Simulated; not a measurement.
# The first electron to leave Zn

Aim: remove one electron from each of the outer sub-shells of Zn ([Ar] 3d10 4s2) in turn, let the ion relax, and find the cheapest removal. The parent's configuration is the lowest that an earlier search found at this level.

Method: non-relativistic Kohn-Sham, PBE, spin-polarised, spherical densities, point nucleus; open shells are filled with parallel spins first. Code: a radial shooting solver on a logarithmic mesh, Libxc functionals.

2 further runs of the same task are left out: 2 set aside as unsound or not needed.

**Measured values to compare with.**

NIST reports: ionisation energy of Zn 9.3942 eV.

How close the calculation comes is told below.

**1. The system**

* element: zinc (Z = 30)
* charge: 0
* electrons: 30
* configuration: [Ar] 3d10 4s2

Outer shells as boxes (Hund's rule):

Zn
```
[Ar] core
3d [↑↓][↑↓][↑↓][↑↓][↑↓]
4s [↑↓]
```

In the logs a row gives level, spin channel, occupation and eigenvalue; Etot, Ekin, Encl (electron-nucleus), Eh (Hartree) and Exc are energies, all in hartree; err is the last residual, it the number of iterations.

**2. The parent, Zn**

Input:

```text
Z 30
configuration [Ar] 3d10 4s2
relativity non-relativistic
functional pbe,pbe
spin polarised
nucleus point
```

Log:

```text
1s      1   1.0000        -345.63278485
2s      1   1.0000         -41.60647593
2p      1   3.0000         -36.66972917
3s      1   1.0000          -4.59463829
3p      1   3.0000          -3.02709650
3d      1   5.0000          -0.38831536
4s      1   1.0000          -0.21408253
1s      2   1.0000        -345.63278485
2s      2   1.0000         -41.60647593
2p      2   3.0000         -36.66972917
3s      2   1.0000          -4.59463829
3p      2   3.0000          -3.02709650
3d      2   5.0000          -0.38831536
4s      2   1.0000          -0.21408253
Etot -1779.1827967112235
Ekin 1777.9349352928543
Encl -4260.576789126962
Eh 774.2738337777982
Exc -70.81477665491462
err 2.7649997911991716e-09
it 16
```

The top filled level is 4s, -5.825 eV.

From the orbitals of this run (lengths in bohr):

```tsv
level	occupation	energy (eV)	<r>	outermost maximum (interpolated)	90 % within	nodes
1s	2	-9405.1	0.05111	0.0337	0.0910	0
2s	2	-1132.2	0.2298	0.193	0.355	1
2p	6	-997.83	0.1997	0.153	0.326	0
3s	2	-125.03	0.6916	0.597	1.04	2
3p	6	-82.371	0.7180	0.596	1.11	1
3d	10	-10.567	0.9051	0.565	1.60	0
4s	2	-5.825	2.702	2.13	4.19	3
```

The radial density on a logarithmic grid:

```tsv
r (bohr)	4πr²ρ (e/bohr)
0.00219	0.9779
0.00330	2.070
0.00500	4.294
0.00752	8.351
0.0113	15.06
0.0171	24.45
0.0258	33.30
0.0387	36.15
0.0583	31.37
0.0883	29.93
0.133	39.34
0.200	38.28
0.303	21.78
0.455	22.05
0.685	22.69
1.03	10.50
1.56	3.163
2.35	1.290
3.53	0.4475
5.35	0.06482
```

**3. Remove 4s: [Ar] 3d10 4s1**

Input:

```text
Z 30
configuration [Ar] 3d10 4s1
relativity non-relativistic
functional pbe,pbe
spin polarised
nucleus point
```

Log:

```text
1s      1   1.0000        -345.98466754
2s      1   1.0000         -41.95047548
2p      1   3.0000         -37.01454235
3s      1   1.0000          -4.94511318
3p      1   3.0000          -3.37828627
3d      1   5.0000          -0.74018179
4s      1   1.0000          -0.52280374
1s      2   1.0000        -345.98306649
2s      2   1.0000         -41.95083865
2p      2   3.0000         -37.01445510
3s      2   1.0000          -4.94421600
3p      2   3.0000          -3.37662061
3d      2   5.0000          -0.73256421
4s      2   0.0000          -0.47889752
Etot -1778.8382000454158
Ekin 1777.611127935283
Encl -4249.8636120780575
Eh 764.0362168121255
Exc -70.62193271476698
err 5.283534674141253e-09
it 16
```

E − E(parent) = 9.377 eV.

**4. Remove 3d: [Ar] 3d9 4s2**

Input:

```text
Z 30
configuration [Ar] 3d9 4s2
relativity non-relativistic
functional pbe,pbe
spin polarised
nucleus point
```

Log:

```text
1s      1   1.0000        -346.27634862
2s      1   1.0000         -42.28662459
2p      1   3.0000         -37.34415879
3s      1   1.0000          -5.24849488
3p      1   3.0000          -3.67515779
3d      1   5.0000          -1.00728927
4s      1   1.0000          -0.57797356
1s      2   1.0000        -346.27630544
2s      2   1.0000         -42.26103458
2p      2   3.0000         -37.32533798
3s      2   1.0000          -5.20338135
3p      2   3.0000          -3.63063939
3d      2   4.0000          -0.96539037
4s      2   1.0000          -0.57088825
Etot -1778.5174083159732
Ekin 1777.303032858101
Encl -4241.637599159824
Eh 756.0615391954889
Exc -70.24438120973859
err 4.815936239807413e-10
it 16
```

E − E(parent) = 18.106 eV.

**5. Remove 3p: [Ne] 3s2 3p5 3d10 4s2**

Input:

```text
Z 30
configuration [Ne] 3s2 3p5 3d10 4s2
relativity non-relativistic
functional pbe,pbe
spin polarised
nucleus point
```

Log:

```text
1s      1   1.0000        -346.48906166
2s      1   1.0000         -42.33916878
2p      1   3.0000         -37.42019422
3s      1   1.0000          -5.29174953
3p      1   3.0000          -3.71778908
3d      1   5.0000          -1.03708808
4s      1   1.0000          -0.57918360
1s      2   1.0000        -346.46711525
2s      2   1.0000         -42.32287564
2p      2   3.0000         -37.39537206
3s      2   1.0000          -5.23219409
3p      2   2.0000          -3.66016559
3d      2   5.0000          -0.99189902
4s      2   1.0000          -0.57642690
Etot -1775.8506384131422
Ekin 1774.63686926003
Encl -4234.922437368898
Eh 754.508661823138
Exc -70.07373212741264
err 3.3276356517856653e-10
it 16
```

E − E(parent) = 90.673 eV.

**6. Remove 3s: [Ne] 3s1 3p6 3d10 4s2**

Input:

```text
Z 30
configuration [Ne] 3s1 3p6 3d10 4s2
relativity non-relativistic
functional pbe,pbe
spin polarised
nucleus point
```

Log:

```text
1s      1   1.0000        -346.48265031
2s      1   1.0000         -42.34496940
2p      1   3.0000         -37.41795405
3s      1   1.0000          -5.30039273
3p      1   3.0000          -3.72499407
3d      1   5.0000          -1.04373951
4s      1   1.0000          -0.57890028
1s      2   1.0000        -346.45726005
2s      2   1.0000         -42.32192679
2p      2   3.0000         -37.39465449
3s      2   0.0000          -5.23636360
3p      2   3.0000          -3.66522497
3d      2   5.0000          -0.99769755
4s      2   1.0000          -0.57675365
Etot -1774.2790550786087
Ekin 1773.0658919227376
Encl -4231.732698529528
Eh 754.4132430632815
Exc -70.02549153510012
err 2.957583754114741e-10
it 16
```

E − E(parent) = 133.44 eV.

**7. Ion rearranged (move 4s to 4p after a removal): [Ar] 3d10 4p1**

Input:

```text
Z 30
configuration [Ar] 3d10 4p1
relativity non-relativistic
functional pbe,pbe
spin polarised
nucleus point
```

Log:

```text
1s      1   1.0000        -346.04897451
2s      1   1.0000         -42.01136274
2p      1   3.0000         -37.07569919
3s      1   1.0000          -5.00962328
3p      1   3.0000          -3.44265710
3d      1   5.0000          -0.80132625
4p      1   1.0000          -0.33236158
1s      2   1.0000        -346.04810201
2s      2   1.0000         -42.01189053
2p      2   3.0000         -37.07558877
3s      2   1.0000          -5.00937556
3p      2   3.0000          -3.44194063
3d      2   5.0000          -0.79690448
4p      2   0.0000          -0.28969508
Etot -1778.6144604758094
Ekin 1777.3924748631352
Encl -4247.661633341327
Eh 762.219585660262
Exc -70.56488765788009
err 3.6456765544518736e-09
it 16
```

E − E(parent) = 15.465 eV.

**8. All runs together**

```tsv
case	final configuration	Δ-SCF (eV)	−ε of the level emptied (eV)
remove 4s	[Ar] 3d10 4s1	9.377	5.825
ion rearranged (move 4s to 4p after a removal)	[Ar] 3d10 4p1	15.465	-
remove 3d	[Ar] 3d9 4s2	18.106	10.567
remove 3p	[Ne] 3s2 3p5 3d10 4s2	90.673	82.371
remove 3s	[Ne] 3s1 3p6 3d10 4s2	133.44	125.03
```

What this shows: The 4s electron leaves first, at 9.377 eV; the next cheapest, 3d, costs 18.106 eV. 4s is also the highest occupied level of the parent. NIST lists 9.394 eV (measured), between the same two configurations. 

Timing: 6 timed runs behind this took 0.19 to 8.1 s of wall time each (median 0.25 s), on one thread (processor not recorded).
